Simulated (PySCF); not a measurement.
# From one method to the next for SbSe⁻ (triplet), part 2 of 2

PySCF 2.14.0; each run moves one setting of the base script, with the edits that it forces. Earlier steps stand in the parts before.

## Step 7: Geometry optimisation

Edit 5 changes step after the SCF: none → optimize.

Contents of input.py:

```python
from pyscf import gto, dft
from pyscf.geomopt.geometric_solver import optimize

mol = gto.M(
    atom='Sb 0 0 0; Se 0 0 2.58',
    basis='sbkjc',
    ecp={'Sb': 'sbkjc', 'Se': 'sbkjc'},
    charge=-1,
    spin=2,
    verbose=4,
)
mf = dft.UKS(mol, xc='bhandhlyp')
mf.kernel()
g = mf.nuc_grad_method()
g.grid_response = True
mol_eq = optimize(g.as_scanner(), maxsteps=30)
print('optimised geometry (angstrom)')
print(mol_eq.tostring('raw'))
print('orbital energies (hartree):', [e[max(0, n-3):n+3].round(4) for e, n in zip(mf.mo_energy, mol.nelec)])
```

Command:

```
> python input.py
```

What it wrote:

```text
[... 37 set-up lines left out, the same as in an earlier log ...]
XC functionals = bhandhlyp
    A. D. Becke.,  J. Chem. Phys. 98, 1372 (1993)
    Defined through Gaussian implementation.
[... 11 set-up lines left out, the same as in an earlier log ...]
init E= -14.209066887746
[... the frontier-level lines of each cycle are left out ...]

cycle= 1 E= -14.7774665772983  delta_E= -0.568  |g|= 0.0608  |ddm|= 1.76
cycle= 2 E= -14.775109951672  delta_E= 0.00236  |g|= 0.0841  |ddm|= 0.283
cycle= 3 E= -14.783360800632  delta_E= -0.00825  |g|= 0.0104  |ddm|= 0.15
cycle= 4 E= -14.7835758238247  delta_E= -0.000215  |g|= 0.0029  |ddm|= 0.0369
cycle= 5 E= -14.7836024926084  delta_E= -2.67e-05  |g|= 0.00121  |ddm|= 0.0147
cycle= 6 E= -14.7836087396823  delta_E= -6.25e-06  |g|= 0.000615  |ddm|= 0.00617
cycle= 7 E= -14.783611234868  delta_E= -2.5e-06  |g|= 7.78e-05  |ddm|= 0.0066
cycle= 8 E= -14.7836112692481  delta_E= -3.44e-08  |g|= 3.16e-05  |ddm|= 0.000653
cycle= 9 E= -14.7836112758988  delta_E= -6.65e-09  |g|= 9.94e-06  |ddm|= 0.000302
cycle= 10 E= -14.7836112762851  delta_E= -3.86e-10  |g|= 9.84e-07  |ddm|= 8.05e-05
Extra cycle  E= -14.7836112762883  delta_E= -3.11e-12  |g|= 6.11e-07  |ddm|= 4.83e-06
converged SCF energy = -14.7836112762883  <S^2> = 2.0081003  2S+1 = 3.0053953
Create scanner for <class 'pyscf.grad.uks.Gradients'>
Create scanner for <class 'pyscf.dft.uks.UKS'>
input.py

Current date and time:

#|     Arguments passed to driver run_optimizer():      |#
logIni                    <dir>
maxiter                   30
----------------------------------------------------------
Custom engine selected.
Bonds will be generated from interatomic distances less than 1.20 times sum of covalent radii
6 internal coordinates being used (instead of 6 Cartesians)
Internal coordinate system (atoms numbered from 1):
Distance 1-2
Translation-X 1-2
Translation-Y 1-2
Translation-Z 1-2
Rotation-A 1-2
Rotation-B 1-2
Rotation-C 1-2
> ===== Optimization Info: ====
> Job type: Energy minimization
> Maximum number of optimization cycles: 30
> Initial / maximum trust radius (Angstrom): 0.100 / 0.300
> Convergence Criteria:
> Will converge when all 5 criteria are reached:
>  |Delta-E| < 1.00e-06
>  RMS-Grad  < 3.00e-04
>  Max-Grad  < 4.50e-04
>  RMS-Disp  < 1.20e-03
>  Max-Disp  < 1.80e-03
> === End Optimization Info ===

Geometry optimization cycle 1
Cartesian coordinates (Angstrom)
 Atom        New coordinates             dX        dY        dZ
  Sb   0.000000   0.000000   0.000000    0.000000  0.000000  0.000000
  Se   0.000000   0.000000   2.580000    0.000000  0.000000  0.000000

WARN: Mole.unit (angstrom) is changed to Bohr

New geometry
   1 Sb     0.000000000000   0.000000000000   0.000000000000 AA    0.000000000000   0.000000000000   0.000000000000 Bohr
   2 Se     0.000000000000   0.000000000000   2.580000000000 AA    0.000000000000   0.000000000000   4.875493401378 Bohr

******** <class 'pyscf.scf.hf.UKS_Scanner'> ********
method = UKS_Scanner
initial guess = minao
damping factor = 0
level_shift factor = 0
DIIS = <class 'pyscf.scf.diis.CDIIS'>
diis_start_cycle = 1
diis_space = 8
diis_damp = 0
SCF conv_tol = 1e-09
SCF conv_tol_grad = None
SCF max_cycles = 50
direct_scf = True
direct_scf_tol = 1e-13
number electrons alpha = 7  beta = 5
XC library pyscf.dft.libxc version 7.0.0
    S. Lehtola, C. Steigemann, M. J.T. Oliveira, and M. A.L. Marques.,  SoftwareX 7, 1–5 (2018)
XC functionals = bhandhlyp
    A. D. Becke.,  J. Chem. Phys. 98, 1372 (1993)
    Defined through Gaussian implementation.
radial grids:
    Treutler-Ahlrichs [JCP 102, 346 (1995); DOI:10.1063/1.469408] (M4) radial grids

becke partition: Becke, JCP 88, 2547 (1988); DOI:10.1063/1.454033
pruning grids: <function nwchem_prune>
grids dens level: 3
symmetrized grids: False
atomic radii adjust function: <function treutler_atomic_radii_adjust>
small_rho_cutoff = 0
Set gradient conv threshold to 3.16228e-05
tot grids = 42384
init E= -14.7836112762883
cycle= 1 E= -14.7836112762888  delta_E= -5.79e-13  |g|= 6.34e-07  |ddm|= 2.98e-06
Extra cycle  E= -14.7836112762886  delta_E= 2.45e-13  |g|= 9.25e-07  |ddm|= 2.78e-06
converged SCF energy = -14.7836112762886  <S^2> = 2.0081004  2S+1 = 3.0053954

******** <class 'pyscf.grad.rhf.Gradients_Scanner'> for <class 'pyscf.scf.hf.UKS_Scanner'> ********
unit = Eh/Bohr
grid_response = True
--------------- UKS_Scanner gradients ---------------
         x                y                z
0 Sb    -0.0000000000    -0.0000000000    -0.0143726309
1 Se     0.0000000000     0.0000000000     0.0143726309
----------------------------------------------
cycle 1: E = -14.7836112763  dE = -14.7836  norm(grad) = 0.020326
Step    0 : Gradient = 1.437e-02/1.437e-02 (rms/max) Energy = -14.7836112763
Hessian Eigenvalues: 5.00000e-02 5.00000e-02 5.00000e-02 ... 5.00000e-02 5.00000e-02 7.83597e-02

Geometry optimization cycle 2
Cartesian coordinates (Angstrom)
 Atom        New coordinates             dX        dY        dZ
  Sb   0.000000   0.000000   0.048530    0.000000  0.000000  0.048530
  Se  -0.000000  -0.000000   2.531470   -0.000000 -0.000000 -0.048530
New geometry
   1 Sb     0.000000000000   0.000000000000   0.048530475950 AA    0.000000000000   0.000000000000   0.091709308240 Bohr
   2 Se    -0.000000000000  -0.000000000000   2.531469524050 AA   -0.000000000000  -0.000000000000   4.783784093137 Bohr

******** <class 'pyscf.scf.hf.UKS_Scanner'> ********
method = UKS_Scanner
initial guess = minao
damping factor = 0
level_shift factor = 0
DIIS = <class 'pyscf.scf.diis.CDIIS'>
diis_start_cycle = 1
diis_space = 8
diis_damp = 0
SCF conv_tol = 1e-09
SCF conv_tol_grad = None
SCF max_cycles = 50
direct_scf = True
direct_scf_tol = 1e-13
number electrons alpha = 7  beta = 5
XC library pyscf.dft.libxc version 7.0.0
    S. Lehtola, C. Steigemann, M. J.T. Oliveira, and M. A.L. Marques.,  SoftwareX 7, 1–5 (2018)
XC functionals = bhandhlyp
    A. D. Becke.,  J. Chem. Phys. 98, 1372 (1993)
    Defined through Gaussian implementation.
radial grids:
    Treutler-Ahlrichs [JCP 102, 346 (1995); DOI:10.1063/1.469408] (M4) radial grids

becke partition: Becke, JCP 88, 2547 (1988); DOI:10.1063/1.454033
pruning grids: <function nwchem_prune>
grids dens level: 3
symmetrized grids: False
atomic radii adjust function: <function treutler_atomic_radii_adjust>
small_rho_cutoff = 0
Set gradient conv threshold to 3.16228e-05
tot grids = 42384
init E= -14.7985149493106
cycle= 1 E= -14.7842295713482  delta_E= 0.0143  |g|= 0.0103  |ddm|= 0.077
cycle= 2 E= -14.784276105268  delta_E= -4.65e-05  |g|= 0.00894  |ddm|= 0.0423
cycle= 3 E= -14.7843629654297  delta_E= -8.69e-05  |g|= 0.00283  |ddm|= 0.0197
cycle= 4 E= -14.784373084612  delta_E= -1.01e-05  |g|= 0.000567  |ddm|= 0.00627
cycle= 5 E= -14.7843747003143  delta_E= -1.62e-06  |g|= 0.000378  |ddm|= 0.00317
cycle= 6 E= -14.7843753018044  delta_E= -6.01e-07  |g|= 3.69e-05  |ddm|= 0.00315
cycle= 7 E= -14.7843753085479  delta_E= -6.74e-09  |g|= 1.43e-05  |ddm|= 0.0003
cycle= 8 E= -14.784375309632  delta_E= -1.08e-09  |g|= 3.63e-06  |ddm|= 0.000125
cycle= 9 E= -14.7843753096841  delta_E= -5.21e-11  |g|= 4.63e-07  |ddm|= 3.21e-05
Extra cycle  E= -14.7843753096845  delta_E= -4.37e-13  |g|= 3.43e-07  |ddm|= 2.09e-06
converged SCF energy = -14.7843753096845  <S^2> = 2.0074635  2S+1 = 3.0049715

******** <class 'pyscf.grad.rhf.Gradients_Scanner'> for <class 'pyscf.scf.hf.UKS_Scanner'> ********
unit = Eh/Bohr
grid_response = True
--------------- UKS_Scanner gradients ---------------
         x                y                z
0 Sb     0.0000000000     0.0000000000     0.0074083982
1 Se    -0.0000000000    -0.0000000000    -0.0074083982
----------------------------------------------
cycle 2: E = -14.7843753097  dE = -0.000764033  norm(grad) = 0.0104771
Step    1 : Displace = 4.853e-02/4.853e-02 (rms/max) Trust = 1.000e-01 (=) Grad = 7.408e-03/7.408e-03 (rms/max) E (change) = -14.7843753097 (-7.640e-04) Quality = 0.580
Hessian Eigenvalues: 5.00000e-02 5.00000e-02 5.00000e-02 ... 5.00000e-02 5.00000e-02 1.18750e-01

Geometry optimization cycle 3
Cartesian coordinates (Angstrom)
 Atom        New coordinates             dX        dY        dZ
  Sb   0.000000  -0.000000   0.032024   -0.000000 -0.000000 -0.016507
  Se  -0.000000   0.000000   2.547976    0.000000  0.000000  0.016507
New geometry
   1 Sb     0.000000000000  -0.000000000000   0.032023767863 AA    0.000000000000  -0.000000000000   0.060516150737 Bohr
   2 Se    -0.000000000000   0.000000000000   2.547976232137 AA   -0.000000000000   0.000000000000   4.814977250641 Bohr

******** <class 'pyscf.scf.hf.UKS_Scanner'> ********
method = UKS_Scanner
initial guess = minao
damping factor = 0
level_shift factor = 0
DIIS = <class 'pyscf.scf.diis.CDIIS'>
diis_start_cycle = 1
diis_space = 8
diis_damp = 0
SCF conv_tol = 1e-09
SCF conv_tol_grad = None
SCF max_cycles = 50
direct_scf = True
direct_scf_tol = 1e-13
number electrons alpha = 7  beta = 5
XC library pyscf.dft.libxc version 7.0.0
    S. Lehtola, C. Steigemann, M. J.T. Oliveira, and M. A.L. Marques.,  SoftwareX 7, 1–5 (2018)
XC functionals = bhandhlyp
    A. D. Becke.,  J. Chem. Phys. 98, 1372 (1993)
    Defined through Gaussian implementation.
radial grids:
    Treutler-Ahlrichs [JCP 102, 346 (1995); DOI:10.1063/1.469408] (M4) radial grids

becke partition: Becke, JCP 88, 2547 (1988); DOI:10.1063/1.454033
pruning grids: <function nwchem_prune>
grids dens level: 3
symmetrized grids: False
atomic radii adjust function: <function treutler_atomic_radii_adjust>
small_rho_cutoff = 0
Set gradient conv threshold to 3.16228e-05
tot grids = 42384
init E= -14.7797985298896
cycle= 1 E= -14.7845544903555  delta_E= -0.00476  |g|= 0.00357  |ddm|= 0.0274
cycle= 2 E= -14.7845569761853  delta_E= -2.49e-06  |g|= 0.00349  |ddm|= 0.0148
cycle= 3 E= -14.7845705267962  delta_E= -1.36e-05  |g|= 0.000907  |ddm|= 0.00732
cycle= 4 E= -14.7845715914508  delta_E= -1.06e-06  |g|= 0.000184  |ddm|= 0.00202
cycle= 5 E= -14.7845717581678  delta_E= -1.67e-07  |g|= 0.000127  |ddm|= 0.000979
cycle= 6 E= -14.7845718302958  delta_E= -7.21e-08  |g|= 1.41e-05  |ddm|= 0.00107
cycle= 7 E= -14.7845718313751  delta_E= -1.08e-09  |g|= 5.51e-06  |ddm|= 0.000121
cycle= 8 E= -14.7845718315515  delta_E= -1.76e-10  |g|= 1.5e-06  |ddm|= 5.01e-05
Extra cycle  E= -14.7845718315567  delta_E= -5.14e-12  |g|= 1.24e-06  |ddm|= 7.34e-06
converged SCF energy = -14.7845718315567  <S^2> = 2.0076561  2S+1 = 3.0050998

******** <class 'pyscf.grad.rhf.Gradients_Scanner'> for <class 'pyscf.scf.hf.UKS_Scanner'> ********
unit = Eh/Bohr
grid_response = True
--------------- UKS_Scanner gradients ---------------
         x                y                z
0 Sb     0.0000000000    -0.0000000000    -0.0009343474
1 Se    -0.0000000000     0.0000000000     0.0009343474
----------------------------------------------
cycle 3: E = -14.7845718316  dE = -0.000196522  norm(grad) = 0.00132137
Step    2 : Displace = 1.651e-02/1.651e-02 (rms/max) Trust = 1.000e-01 (=) Grad = 9.343e-04/9.343e-04 (rms/max) E (change) = -14.7845718316 (-1.965e-04) Quality = 0.850
Hessian Eigenvalues: 5.00000e-02 5.00000e-02 5.00000e-02 ... 5.00000e-02 5.00000e-02 1.33727e-01

Geometry optimization cycle 4
Cartesian coordinates (Angstrom)
 Atom        New coordinates             dX        dY        dZ
  Sb  -0.000000  -0.000000   0.033872   -0.000000  0.000000  0.001849
  Se   0.000000   0.000000   2.546128    0.000000 -0.000000 -0.001849
New geometry
   1 Sb    -0.000000000000  -0.000000000000   0.033872439784 AA   -0.000000000000  -0.000000000000   0.064009634362 Bohr
   2 Se     0.000000000000   0.000000000000   2.546127560216 AA    0.000000000000   0.000000000000   4.811483767016 Bohr

******** <class 'pyscf.scf.hf.UKS_Scanner'> ********
method = UKS_Scanner
initial guess = minao
damping factor = 0
level_shift factor = 0
DIIS = <class 'pyscf.scf.diis.CDIIS'>
diis_start_cycle = 1
diis_space = 8
diis_damp = 0
SCF conv_tol = 1e-09
SCF conv_tol_grad = None
SCF max_cycles = 50
direct_scf = True
direct_scf_tol = 1e-13
number electrons alpha = 7  beta = 5
XC library pyscf.dft.libxc version 7.0.0
    S. Lehtola, C. Steigemann, M. J.T. Oliveira, and M. A.L. Marques.,  SoftwareX 7, 1–5 (2018)
XC functionals = bhandhlyp
    A. D. Becke.,  J. Chem. Phys. 98, 1372 (1993)
    Defined through Gaussian implementation.
radial grids:
    Treutler-Ahlrichs [JCP 102, 346 (1995); DOI:10.1063/1.469408] (M4) radial grids

becke partition: Becke, JCP 88, 2547 (1988); DOI:10.1063/1.454033
pruning grids: <function nwchem_prune>
grids dens level: 3
symmetrized grids: False
atomic radii adjust function: <function treutler_atomic_radii_adjust>
small_rho_cutoff = 0
Set gradient conv threshold to 3.16228e-05
tot grids = 42384
init E= -14.7851065439544
cycle= 1 E= -14.7845750655077  delta_E= 0.000531  |g|= 0.000398  |ddm|= 0.00301
cycle= 2 E= -14.7845751057455  delta_E= -4.02e-08  |g|= 0.00038  |ddm|= 0.00164
cycle= 3 E= -14.7845752651553  delta_E= -1.59e-07  |g|= 0.000104  |ddm|= 0.000805
cycle= 4 E= -14.7845752790891  delta_E= -1.39e-08  |g|= 2.11e-05  |ddm|= 0.000231
cycle= 5 E= -14.7845752813133  delta_E= -2.22e-09  |g|= 1.45e-05  |ddm|= 0.000114
cycle= 6 E= -14.7845752822424  delta_E= -9.29e-10  |g|= 1.57e-06  |ddm|= 0.000122
Extra cycle  E= -14.784575282252  delta_E= -9.63e-12  |g|= 9.28e-07  |ddm|= 7.32e-06
converged SCF energy = -14.784575282252  <S^2> = 2.0076341  2S+1 = 3.0050851

******** <class 'pyscf.grad.rhf.Gradients_Scanner'> for <class 'pyscf.scf.hf.UKS_Scanner'> ********
unit = Eh/Bohr
grid_response = True
--------------- UKS_Scanner gradients ---------------
         x                y                z
0 Sb    -0.0000000000     0.0000000000    -0.0000511840
1 Se     0.0000000000    -0.0000000000     0.0000511840
----------------------------------------------
cycle 4: E = -14.7845752823  dE = -3.4507e-06  norm(grad) = 7.23851e-05
Step    3 : Displace = 1.849e-03/1.849e-03 (rms/max) Trust = 1.414e-01 (+) Grad = 5.118e-05/5.118e-05 (rms/max) E (change) = -14.7845752823 (-3.451e-06) Quality = 1.057
Hessian Eigenvalues: 5.00000e-02 5.00000e-02 5.00000e-02 ... 5.00000e-02 5.00000e-02 1.26402e-01

Geometry optimization cycle 5
Cartesian coordinates (Angstrom)
 Atom        New coordinates             dX        dY        dZ
  Sb  -0.000000  -0.000000   0.033980    0.000000 -0.000000  0.000107
  Se   0.000000   0.000000   2.546020   -0.000000  0.000000 -0.000107
New geometry
   1 Sb    -0.000000000000  -0.000000000000   0.033979580081 AA   -0.000000000000  -0.000000000000   0.064212100181 Bohr
   2 Se     0.000000000000   0.000000000000   2.546020419919 AA    0.000000000000   0.000000000000   4.811281301196 Bohr

******** <class 'pyscf.scf.hf.UKS_Scanner'> ********
method = UKS_Scanner
initial guess = minao
damping factor = 0
level_shift factor = 0
DIIS = <class 'pyscf.scf.diis.CDIIS'>
diis_start_cycle = 1
diis_space = 8
diis_damp = 0
SCF conv_tol = 1e-09
SCF conv_tol_grad = None
SCF max_cycles = 50
direct_scf = True
direct_scf_tol = 1e-13
number electrons alpha = 7  beta = 5
XC library pyscf.dft.libxc version 7.0.0
    S. Lehtola, C. Steigemann, M. J.T. Oliveira, and M. A.L. Marques.,  SoftwareX 7, 1–5 (2018)
XC functionals = bhandhlyp
    A. D. Becke.,  J. Chem. Phys. 98, 1372 (1993)
    Defined through Gaussian implementation.
radial grids:
    Treutler-Ahlrichs [JCP 102, 346 (1995); DOI:10.1063/1.469408] (M4) radial grids

becke partition: Becke, JCP 88, 2547 (1988); DOI:10.1063/1.454033
pruning grids: <function nwchem_prune>
grids dens level: 3
symmetrized grids: False
atomic radii adjust function: <function treutler_atomic_radii_adjust>
small_rho_cutoff = 0
Set gradient conv threshold to 3.16228e-05
tot grids = 42384
init E= -14.7846061292921
cycle= 1 E= -14.7845752918349  delta_E= 3.08e-05  |g|= 2.3e-05  |ddm|= 0.000174
cycle= 2 E= -14.7845752919871  delta_E= -1.52e-10  |g|= 2.17e-05  |ddm|= 9.48e-05
Extra cycle  E= -14.7845752914715  delta_E= 5.16e-10  |g|= 3.12e-05  |ddm|= 8.96e-05
converged SCF energy = -14.7845752914715  <S^2> = 2.0076331  2S+1 = 3.0050844

******** <class 'pyscf.grad.rhf.Gradients_Scanner'> for <class 'pyscf.scf.hf.UKS_Scanner'> ********
unit = Eh/Bohr
grid_response = True
--------------- UKS_Scanner gradients ---------------
         x                y                z
0 Sb    -0.0000000000     0.0000000000    -0.0000014493
1 Se     0.0000000000    -0.0000000000     0.0000014493
----------------------------------------------
cycle 5: E = -14.7845752915  dE = -9.21951e-09  norm(grad) = 2.04955e-06
Step    4 : Displace = 1.071e-04/1.071e-04 (rms/max) Trust = 2.000e-01 (+) Grad = 1.449e-06/1.449e-06 (rms/max) E (change) = -14.7845752915 (-9.220e-09) Quality = 0.890
Hessian Eigenvalues: 5.00000e-02 5.00000e-02 5.00000e-02 ... 5.00000e-02 5.00000e-02 1.26402e-01
Converged! =D

    #| If this code has benefited your research, please support us by citing: |#
    #| Wang, L.-P.; Song, C.C. (2016) "Geometry optimization made simple with |#
    #| translation and rotation coordinates", J. Chem, Phys. 144, 214108.     |#
    #|                                     |#
optimised geometry (angstrom)
Sb         -0.00000000       -0.00000000        0.03397958
Se          0.00000000        0.00000000        2.54602042
orbital energies (hartree): [array([-0.1166, -0.0421, -0.0421,  0.1572,  0.3411,  0.3411]), array([-0.1125, -0.0681, -0.0681,  0.1081,  0.1081,  0.1702])]
```

Run time: 5.8 s. Hardware: 1 thread, shared host.

Result: at the starting geometry E(SCF) = -14.783611 Eh (no change), 10 cycles, ⟨S²⟩ = 2.008, optimised bond 2.512 Å in 5 steps; the optimisation lowers the energy by 0.026 eV.

Along the way:

```tsv
step	energy from step 1 (hartree)
1	0.000000
2	-0.000764
3	-0.000961
4	-0.000964
5	-0.000964
```

The bond:

```tsv
bond	before (Å)	after (Å)	change (Å)
Sb1–Se2	2.580	2.512	-0.068
```

## Step 8: Revpbe

Edit 6 changes functional: bhandhlyp → revpbe.

Contents of input.py:

```python
from pyscf import gto, dft

mol = gto.M(
    atom='Sb 0 0 0; Se 0 0 2.58',
    basis='sbkjc',
    ecp={'Sb': 'sbkjc', 'Se': 'sbkjc'},
    charge=-1,
    spin=2,
    verbose=4,
)
mf = dft.UKS(mol, xc='revpbe')
mf.kernel()
mf.dip_moment()
print('orbital energies (hartree):', [e[max(0, n-3):n+3].round(4) for e, n in zip(mf.mo_energy, mol.nelec)])
```

Command:

```
> python input.py
```

What it wrote:

```text
[... 37 set-up lines left out, the same as in an earlier log ...]
XC functionals = revpbe
    Y. Zhang and W. Yang.,  Phys. Rev. Lett. 80, 890 (1998)
    J. P. Perdew, K. Burke, and M. Ernzerhof.,  Phys. Rev. Lett. 77, 3865 (1996)
    J. P. Perdew, K. Burke, and M. Ernzerhof.,  Phys. Rev. Lett. 78, 1396 (1997)
[... 11 set-up lines left out, the same as in an earlier log ...]
init E= -14.5232490379276
[... the frontier-level lines of each cycle are left out ...]

cycle= 1 E= -14.9045008985819  delta_E= -0.381  |g|= 0.0917  |ddm|= 1.79
cycle= 2 E= -14.8469695785317  delta_E= 0.0575  |g|= 0.228  |ddm|= 0.534
cycle= 3 E= -14.9068777020749  delta_E= -0.0599  |g|= 0.0711  |ddm|= 0.513
cycle= 4 E= -14.9129546135675  delta_E= -0.00608  |g|= 0.0116  |ddm|= 0.11
cycle= 5 E= -14.9131152569124  delta_E= -0.000161  |g|= 0.00083  |ddm|= 0.0198
cycle= 6 E= -14.9131163328221  delta_E= -1.08e-06  |g|= 8.01e-05  |ddm|= 0.00267
cycle= 7 E= -14.9131163425774  delta_E= -9.76e-09  |g|= 4.73e-05  |ddm|= 0.000305
cycle= 8 E= -14.9131163457106  delta_E= -3.13e-09  |g|= 7.25e-06  |ddm|= 0.00012
cycle= 9 E= -14.9131163457865  delta_E= -7.6e-11  |g|= 3.95e-07  |ddm|= 2.25e-05
Extra cycle  E= -14.9131163457854  delta_E= 1.15e-12  |g|= 1.08e-06  |ddm|= 2.74e-06
converged SCF energy = -14.9131163457854  <S^2> = 2.0015203  2S+1 = 3.0010134

WARN: System has nonzero charge -1; the dipole moment is origin-dependent.
Location of origin: [0. 0. 0.]

Dipole moment(X, Y, Z, Debye):  0.00000,  0.00000, -7.01012
orbital energies (hartree): [array([-0.0403,  0.0245,  0.0245,  0.1079,  0.29  ,  0.2914]), array([-0.0584, -0.0166, -0.0166,  0.0603,  0.0603,  0.1217])]
```

Wall time 1.4 s (1 thread, shared host).

Result: E(SCF) = -14.913116 Eh, 9 cycles, ⟨S²⟩ = 2.002.

## Step 9: Side by side

What follows sums up all 2 parts.

```tsv
run	E(SCF) (hartree)	from base (eV)	cycles	gap, α spin (eV)	after the SCF
base	-14.783611	0	10	5.42	n/a
lda,vwn	-14.825862	not comparable	8	2.12	n/a
MP2 (UHF)	-14.493208	not comparable	13	8.61	MP2 correlation -1.481 eV
scan	-14.884436	not comparable	9	2.62	n/a
CASSCF (ROHF)	-14.490161	not comparable	10	n/a	CASSCF correlation -0.463 eV
geometry optimisation	-14.783611	0.0000	10	5.42	bond 2.512 Å, -0.026 eV
revpbe	-14.913116	not comparable	9	2.27	n/a
```

SCF columns refer to the geometry typed in the script.

Wall time on 1 thread, shared host, start-up included: base 1.4 s; lda,vwn 1.1 s; MP2 (UHF) 0.89 s; scan 1.9 s; CASSCF (ROHF) 2.3 s; geometry optimisation 5.8 s; revpbe 1.4 s.

What this shows: The α-spin gap between the frontier levels is 2.1 eV with lda,vwn (0 % exact exchange) and 5.4 eV with bhandhlyp (50 %): exact exchange opens it. A lower total energy from another functional means nothing by itself. The dearest run is “geometry optimisation”, at 5.8 s against 1.4 s.
